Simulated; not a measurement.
# Fe3N (P6_322): from the first guess to the electronic structure, part 2 of 2

Aim: bring Fe3N (P6_322) to zero pressure, then compute its bands, density of states and charges.

DFT PBE, scalar-relativistic, plane waves, PAW. The steps go on from the part before. Spin polarisation is switched off on purpose; where the compound carries moments, volume, stiffness and gap are then not the real material's.

## 3. Relaxing cell and atoms once more, on the mesh of the new cell

The input, input.yaml:

```yaml
crystal:
  lattice:
    - [4.468574813, 0.0, 0.0]
    - [-2.2342874065, 3.8698993068, 0.0]
    - [0.0, 0.0, 4.3411731257]
  atoms:
    - { symbol: Fe, position: [0.0, 0.6795073317, 0.0] }
    - { symbol: Fe, position: [0.3204926683, 0.3204926683, 0.0] }
    - { symbol: Fe, position: [0.6795073317, 0.0, 0.0] }
    - { symbol: Fe, position: [0.3204926683, 0.0, 0.5] }
    - { symbol: Fe, position: [0.6795073317, 0.6795073317, 0.5] }
    - { symbol: Fe, position: [0.0, 0.3204926683, 0.5] }
    - { symbol: "N", position: [0.3333333333, 0.6666666667, 0.25] }
    - { symbol: "N", position: [0.6666666667, 0.3333333333, 0.75] }
basis:
  ecutwfc: 420
  ecutrho_ratio: 4
kpoints:
  mp_grid: { grid: [10, 10, 8] }
hamiltonian:
  xc: pbe
scf:
  occupations: { method: gaussian, width: 0.05 }
output:
  forces: true
  stress: true
  eigenvalues: true
relax:
  f_tol: 0.01
  max_steps: 30
  cell: { stress_tol: 0.04 }
```

Run with:

```sh
dft run input.yaml --threads 2 --pin off --max-ram 5120MiB --backend cpu --events-out ev --progress --plain --runs-dir out
```

Log (excerpt; [...] marks lines left out):

```text
Warning: RAYON_NUM_THREADS=2 ignored (pool sized by the plan → 2); use --threads N
[...]
Pseudopotentials: kind: paw
Pseudopotential: Fe, paw, valence charge 16, recommended cutoff 420 eV (normal), Fe.paw
Pseudopotential: N, paw, valence charge 5, recommended cutoff 420 eV (normal), N.paw
Functional definition: PBE
[...]
Crystal: 8 atoms, lattice volume = 75.072 Å³
Basis set: ecut = 420 eV, 1485 PW (Γ), exchange–correlation on 60×60×60 points (8 copies of the dense FFT grid, shifted against one another)
Bands: 64, of which v1, the nominal top of the filled ones, is band 53 counted from 1 (52 counted from 0)
Symmetry: 12 space group operations
Space group: P6322 (ITA 182), of the structure as read, at distance tolerance 4.2e-5 Å
k-points: 70 of 800 (time reversal used)
[...]
        0.000000      -0.000000       0.000870
  P = ⅓ Tr σ = -0.0020 GPa (-0.020 kbar)
--- Band table (eV; the first three rows and the last of 70) ---
[...]
--- Relaxed structure (1 steps of the walk, 1 accepted, 1 SCFs on fresh bases) ---
  F+E_penalty+E_count = -27650.20018538 eV   max|allowed force component| = 2.555e-3 eV/Å   (the final SCF, on the basis selected at the relaxed cell)
  cell:  # Å, volume = 75.0716 Å³
    - [4.468574813017726, 0.0, 0.0]
    - [-2.234287406508863, 3.8698993067846486, 0.0]
    - [0.0, 0.0, 4.3411731257]
  atoms:
    - { symbol: Fe, position: [-1.1102230246251565e-16, 0.6795073316999999, 0.0] }
    - { symbol: Fe, position: [0.3204926683, 0.3204926683, 0.0] }
    - { symbol: Fe, position: [0.6795073317000001, 0.0, 0.0] }
    - { symbol: Fe, position: [0.3204926683, 0.0, 0.5] }
    - { symbol: Fe, position: [0.6795073317, 0.6795073316999999, 0.5] }
    - { symbol: Fe, position: [0.0, 0.3204926683, 0.5] }
    - { symbol: N, position: [0.3333333333333333, 0.6666666666666667, 0.25] }
    - { symbol: N, position: [0.6666666666666667, 0.3333333333333333, 0.7500000000000001] }
```

It took 24 s on 2 threads of Intel Xeon Platinum 8375C at 2.90GHz (Ice Lake), shared host; peak memory 0.58 GiB.

Step by step:

| step | energy from step 1 (meV/atom) | largest force component (eV/Å) | pressure (GPa) | volume (Å³/atom) |
| --- | --- | --- | --- | --- |
| 1 | 0.0 | 0.002 | 0.00 | 9.384 |
| 2 | 0.0 | 0.003 | 0.00 | 9.384 |

Step 1 is the start. Step 2 repeats the geometry before it on a plane-wave basis chosen anew for the final cell, which leaves the energy as it was.

In short: volume 9.384 Å³/atom, pressure 0.00 GPa, a metal on this mesh.

## 4. The cell, before and after

The cell before and after:

| cell as typed | before | after | change |
| --- | --- | --- | --- |
| a (Å) | 4.716 | 4.469 | -5.2 % |
| b (Å) | 4.716 | 4.469 | -5.2 % |
| c (Å) | 4.394 | 4.341 | -1.2 % |
| volume (Å³/atom) | 10.579 | 9.384 | -11.3 % |
| shortest distance (Å) | 1.918 | 1.867 | -2.6 % |
| space group | P6_322 | P6_322 | same |

## 5. A single point with the electronic structure

Changes to input.yaml since step 3:

```diff
@@ -19,2 +19,8 @@
   mp_grid: { grid: [10, 10, 8] }
+  band_path:
+    path:
+      - [[0.0, 0.0, 0.0], [0.5, 0.0, 0.0], [0.33333333, 0.33333333, 0.0], [0.0, 0.0, 0.0], [0.0, 0.0, 0.5], [0.5, 0.0, 0.5], [0.33333333, 0.33333333, 0.5], [0.0, 0.0, 0.5]]
+      - [[0.5, 0.0, 0.5], [0.5, 0.0, 0.0]]
+      - [[0.33333333, 0.33333333, 0.5], [0.33333333, 0.33333333, 0.0]]
+    npoints: 14
 hamiltonian:
@@ -23,2 +29,3 @@
   occupations: { method: gaussian, width: 0.05 }
+  n_extra_bands: 34
 output:
@@ -27,5 +34,4 @@
   eigenvalues: true
-relax:
-  f_tol: 0.01
-  max_steps: 30
-  cell: { stress_tol: 0.04 }
+  populations: true
+  dos: { projected: true, de: 0.02, nscf_kmesh: { grid: [15, 15, 12] } }
+  bader: true
```

Run with:

```sh
dft run input.yaml --threads 2 --pin off --max-ram 5120MiB --backend cpu --events-out ev --progress --plain --runs-dir out
```

Log:

```text
Warning: RAYON_NUM_THREADS=2 ignored (pool sized by the plan → 2); use --threads N
scf.n_extra_bands = 34 over 53 filled bands (N_el = 106.0): the run solves 87 bands
[... 9 set-up lines as earlier in the session ...]
Crystal: 8 atoms, lattice volume = 75.072 Å³
Basis set: ecut = 420 eV, 1485 PW (Γ), exchange–correlation on 60×60×60 points (8 copies of the dense FFT grid, shifted against one another)
Bands: 87, of which v1, the nominal top of the filled ones, is band 53 counted from 1 (52 counted from 0)
[... 2 set-up lines as earlier in the session ...]
k-points: 70 of 800 (time reversal used)
[... 8 set-up lines as earlier in the session ...]
SCF iter   1: F=—  HF=-27650.203031 eV  |F-HF|=—  |Δ(HF+E_count)|=         —  Δρ=1.23e-2  dr2=2.16e-2  ethr=1.77e-3  ⟨swp⟩=5.4  Hψ=21926  notcnv=0  defer=719
preconditioner: auto → Kerker (q_TF=auto, 2.890 Å⁻¹)  [metal: Δε(μ)=0.006 eV  Ē_g=14.416 eV  σ=0.050 eV  W_gap=0.07  n_scr=26 (ndim 8)  ℏωp=32.6 eV  f_vac=0.000  D(μ)=13.58/eV (n_scr^D=228)]
SCF iter   2: F=—  HF=-27650.199471 eV  |F-HF|=—  |Δ(HF+E_count)|=   3.56e-3  Δρ=5.53e-3  dr2=4.14e-3  ethr=2.04e-5  ⟨swp⟩=2.0  Hψ=9552  notcnv=0  defer=1305
SCF iter   3: F=—  HF=-27650.200001 eV  |F-HF|=—  |Δ(HF+E_count)|=   5.30e-4  Δρ=1.43e-3  dr2=3.77e-4  ethr=3.91e-6  ⟨swp⟩=1.1  Hψ=4526  notcnv=0  defer=1305
SCF iter   4: F=—  HF=-27650.200105 eV  |F-HF|=—  |Δ(HF+E_count)|=   1.04e-4  Δρ=2.78e-4  dr2=2.73e-5  ethr=3.56e-7  ⟨swp⟩=2.1  Hψ=7178  notcnv=0  defer=1305
SCF iter   5: F=—  HF=-27650.200186 eV  |F-HF|=—  |Δ(HF+E_count)|=   8.04e-5  Δρ=1.35e-4  dr2=5.29e-6  ethr=2.57e-8  ⟨swp⟩=2.4  Hψ=6551  notcnv=0  defer=1305
SCF iter   6: F=—  HF=-27650.200185 eV  |F-HF|=—  |Δ(HF+E_count)|=   4.31e-7  Δρ=2.25e-5  dr2=2.40e-7  ethr=4.99e-9  ⟨swp⟩=2.3  Hψ=7560  notcnv=0  defer=1305
SCF iter   7: F=-27650.200185 eV  HF=-27650.200185 eV  |F-HF|=8.21e-9  |Δ(HF+E_count)|=   4.04e-8  Δρ=6.75e-6  dr2=2.57e-8  ethr=9.43e-11  ⟨swp⟩=10.4  Hψ=34232  notcnv=0
SCF 1 converged in 7 iterations: F = -27650.200185 eV  dr2 = 2.57e-8
NSCF: frozen V_eff on 129 k-points
NSCF: frozen V_eff on 189 k-points
SCF converged after 7 iterations
Free energy (F): -27650.200185 eV
Harris-Foulkes:  -27650.200185 eV  (|F-HF|=8.21e-9)
Internal energy: -27650.182786 eV  (E = F + TS)
E sigma→0 (E₀):  -27650.191486 eV
Entropy (-TS):   -0.017399 eV (-2.175 meV/atom)
Fermi energy:    19.322225 eV
--- Per-component energies (eV) ---
  E_band       = -1150.051055
  E_kinetic    = 2388.314709
  E_local      = -12689.350444  (includes V_loc(G=0)·N_el)
  E_nonlocal   = 1386.165468
  E_hartree    = 5324.558249
  E_xc         = -833.358337
  E_vxc        = -1072.013924  (∫ρ·V_xc dr)
  E_paw        = -8440.081179  (= ΣΔE_a)
  E_vpaw       = -1812.296167  (= ΣTr[D̂ρ^β])
  E_aug_tail   = 0.005416  (compensation charges beyond the density's cutoff)
  E_ewald      = -14786.436668
  E_smearing   = -0.017399  (= −TS)
  E_closure    = 0.000000  (closes the sum)
  Σ components = -27650.200185   (vs F -27650.200185, Δ=0.00e0)
--- Forces (eV/Å), atoms counted from 1 ---
  atom   1  Fe     0.00122257    -0.00211755     0.00000000
  atom   2  Fe     0.00122257     0.00211755    -0.00000000
  atom   3  Fe    -0.00244513    -0.00000000    -0.00000000
  atom   4  Fe     0.00244513     0.00000000    -0.00000000
  atom   5  Fe    -0.00122257    -0.00211755    -0.00000000
  atom   6  Fe    -0.00122257     0.00211755     0.00000000
  atom   7  N      0.00000000    -0.00000000    -0.00000000
  atom   8  N      0.00000000     0.00000000    -0.00000000
  max |Σ_I F_I| component: 2.40e-16 eV/Å
--- Stress (GPa, compression-positive) ---
       -0.003599       0.000000       0.000000
       -0.000000      -0.003599      -0.000000
        0.000000       0.000000       0.000605
  P = ⅓ Tr σ = -0.0022 GPa (-0.022 kbar)
--- Band table (eV; the first three rows and the last of 70) ---
  k-point 0: bands = ["-67.8639", "-67.8164", "-67.7958", "-67.7958", "-67.7898", "-67.7898", "-34.2642", "-34.1209", "-34.1209", "-34.0994", "-34.0994", "-34.0601", "-34.0228", "-33.9374", "-33.8518", "-33.8439", "-33.8439", "-33.8261", "-33.8261", "-33.7044", "-33.7044", "-33.6668", "-33.6668", "-33.6481", "1.5021", "2.8289", "11.1609", "12.0433", "12.0433", "12.3614", "12.3614", "12.8830", "13.4485", "15.9004", "16.1248", "16.1248", "16.3751", "16.7050", "16.7050", "16.9766", "17.2172", "17.3234", "17.6482", "17.6482", "17.7208", "17.7208", "18.3812", "18.3812", "18.4147", "18.4147", "18.9228", "19.1658", "19.1658", "19.2633", "19.5672", "19.5672", "20.3490", "20.3490", "20.9532", "21.3219", "21.4750", "21.4750", "22.0027", "22.0459", "25.9986", "26.5091", "26.5091", "27.4977", "28.2725", "28.2725", "30.7605", "31.4866", "31.4866", "32.0146", "32.0146", "33.7675", "34.8683", "34.8683", "35.0532", "35.0532", "35.8600", "37.0079", "40.6112", "40.6112", "41.1394", "42.9280", "43.6295"]
  k-point 1: bands = ["-67.8621", "-67.8182", "-67.7959", "-67.7953", "-67.7903", "-67.7897", "-34.2555", "-34.1516", "-34.1315", "-34.0890", "-34.0694", "-34.0668", "-34.0195", "-33.9407", "-33.8639", "-33.8474", "-33.8451", "-33.8258", "-33.8089", "-33.7097", "-33.6925", "-33.6748", "-33.6584", "-33.6571", "1.5543", "2.7814", "11.1733", "11.8078", "12.0876", "12.2991", "12.5721", "12.6097", "13.8073", "15.9320", "16.0823", "16.2756", "16.4119", "16.7120", "16.7209", "16.9564", "17.1405", "17.2885", "17.5126", "17.5770", "17.6140", "17.8443", "18.3747", "18.4554", "18.4785", "18.5943", "18.8623", "19.1011", "19.1295", "19.2227", "19.5602", "19.5776", "20.2254", "20.4227", "21.0836", "21.1151", "21.1359", "21.7661", "21.9616", "22.3408", "25.8098", "26.1822", "26.9759", "27.3771", "27.4975", "28.5606", "30.7831", "30.9961", "31.1422", "32.3189", "33.2369", "33.6090", "34.6612", "35.0882", "35.1514", "35.6784", "35.7804", "37.1663", "40.7478", "40.7940", "41.2824", "42.3564", "43.2882"]
  k-point 2: bands = ["-67.8569", "-67.8233", "-67.7955", "-67.7944", "-67.7912", "-67.7901", "-34.2310", "-34.1762", "-34.1608", "-34.0865", "-34.0609", "-34.0461", "-34.0104", "-33.9502", "-33.8814", "-33.8683", "-33.8258", "-33.8118", "-33.7982", "-33.7087", "-33.6822", "-33.6820", "-33.6764", "-33.6510", "1.7028", "2.6443", "11.2196", "11.6305", "11.8362", "12.1456", "12.5358", "12.7850", "14.3764", "15.9847", "16.1543", "16.4970", "16.5110", "16.7185", "16.7519", "16.9145", "16.9550", "17.1940", "17.3517", "17.4696", "17.5179", "17.8078", "18.4530", "18.6598", "18.6604", "18.6704", "18.8308", "18.8613", "19.0690", "19.2474", "19.5108", "19.5930", "20.0060", "20.5875", "20.6862", "21.0439", "21.3801", "21.8671", "21.9575", "22.6500", "25.1161", "26.5492", "26.6769", "27.1597", "27.3512", "28.2492", "30.4141", "30.5453", "31.5167", "32.8610", "33.5137", "33.7254", "33.8214", "35.9272", "35.9806", "36.8173", "37.1912", "37.4213", "40.5007", "41.1251", "41.2973", "41.6190", "42.8060"]
  k-point 69: bands = ["-67.8169", "-67.8169", "-67.8057", "-67.8057", "-67.8031", "-67.8031", "-34.2230", "-34.2230", "-34.0906", "-34.0906", "-34.0704", "-34.0704", "-33.9633", "-33.9633", "-33.8655", "-33.8655", "-33.8170", "-33.8170", "-33.7551", "-33.7551", "-33.6912", "-33.6912", "-33.6789", "-33.6789", "2.2716", "2.2716", "11.4511", "11.4511", "11.8253", "11.8253", "12.5385", "12.5385", "15.6767", "15.6767", "15.8184", "15.8184", "16.3653", "16.3653", "16.4760", "16.4760", "16.8803", "16.8803", "18.0453", "18.0453", "18.2516", "18.2516", "18.4548", "18.4548", "18.7988", "18.7988", "19.0371", "19.0371", "19.1905", "19.1905", "19.4632", "19.4632", "19.6819", "19.6819", "19.8649", "19.8649", "21.8411", "21.8411", "23.1416", "23.1416", "24.3250", "24.3250", "26.1976", "26.1976", "30.5946", "30.5946", "31.3552", "31.3552", "32.5268", "32.5268", "34.7016", "34.7016", "35.9492", "35.9492", "36.6029", "36.6029", "38.4399", "38.4399", "38.6797", "38.6797", "39.7068", "39.7068", "41.9084"]
--- Löwdin populations: 8 sites ---
  site symbol       q [e]
     0     Fe     15.6526
     1     Fe     15.6526
     2     Fe     15.6526
     3     Fe     15.6526
     4     Fe     15.6526
     5     Fe     15.6526
     6      N      5.5285
     7      N      5.5285
  spilling = 0.009693 (of n_electrons = 106.000000)
--- Bader charges: 8 sites ---
  site symbol  charge [e]  shift [e]
     0     Fe      0.4244     0.0028
     1     Fe      0.4244     0.0028
     2     Fe      0.4244     0.0028
     3     Fe      0.4244     0.0028
     4     Fe      0.4244     0.0028
     5     Fe      0.4244     0.0028
     6      N     -1.2733     0.0085
     7      N     -1.2732     0.0085
  estimated error of the sums over rays = 5.1e-4 e
```

Run time: 2 min. Hardware: 2 threads of Intel Xeon Platinum 8375C at 2.90GHz (Ice Lake), shared host; peak memory 0.99 GiB.

Result: volume 9.384 Å³/atom, pressure 0.00 GPa, a metal on this mesh.

From the band file, the three levels under and over the Fermi level at the path's corners (eV, zero at the Fermi level):

| point | filled | empty |
| --- | --- | --- |
| Γ | -0.16 -0.16 -0.06 | 0.24 0.24 1.03 |
| M | -0.27 -0.21 -0.12 | 0.00 0.16 0.27 |
| K | -0.27 -0.17 -0.17 | 0.08 0.13 0.31 |
| A | -0.04 -0.02 -0.02 | 0.56 0.56 2.05 |
| L | -0.68 -0.09 -0.09 | 0.03 0.03 0.21 |
| H | -0.27 -0.16 -0.16 | 0.10 0.10 0.34 |

Bands that cross the Fermi level on the path (counted from 0), with the number of crossings: 51: 2, 52: 8, 53: 5, 54: 3, 55: 3.

States per cell in windows of 1 eV (zero at the Fermi level), total and by projection:

```csv
from,to,total,Fe 3d,N 2p,Fe 4s
-7,-6,4.52,1.41,2.85,0.14
-6,-5,0.14,0.06,0.01,0.05
-5,-4,1.18,0.69,0.08,0.37
-4,-3,7.97,6.55,0.20,0.94
-3,-2,10.65,9.46,0.21,0.51
-2,-1,8.27,7.92,0.07,0.13
-1,0,12.96,12.43,0.23,0.13
0,1,11.41,10.74,0.29,0.18
1,2,3.75,2.79,0.62,0.15
2,3,4.88,2.88,1.47,0.24
3,4,1.70,0.65,0.36,0.33
4,5,2.34,0.56,0.29,0.77
5,6,2.10,0.36,0.29,0.64
```

Below -7 eV the file holds 7.5 more states, down to its end at -10 eV.

The projection uses the shells of the potentials' files: it has no valence p orbitals on Fe, so such weight is missing from the shares.

## 6. What came out

This closing draws on all 2 parts. Changes of volume or cell count from the first structure of part 1.

```
                 quantity                                                                       value
              space group                                                            P6_322 (No. 182)
        conventional cell  a = 4.469 Å, b = 4.469 Å, c = 4.341 Å, α = 90.00°, β = 90.00°, γ = 120.00°
                   volume                                                               9.384 Å³/atom
                 pressure                                                                    0.00 GPa
                      gap                                                                none (metal)
states at the Fermi level                                                          13 per eV per cell
            Bader charges                                                         Fe +0.42; N -1.27 e
```

**Reading.** Over the 2 runs shown the cell moved from 10.58 to 9.38 Å³/atom, a change of -11.3 %, where the pressure is zero within 0.01 GPa. Bands cross the Fermi level, so it is a metal at this level; the largest share of the states at the Fermi level is Fe 3d (97 % of the projected weight). The Bader partition leaves Fe most positive, at +0.42 e. Spin polarisation wasn't allowed in this run.
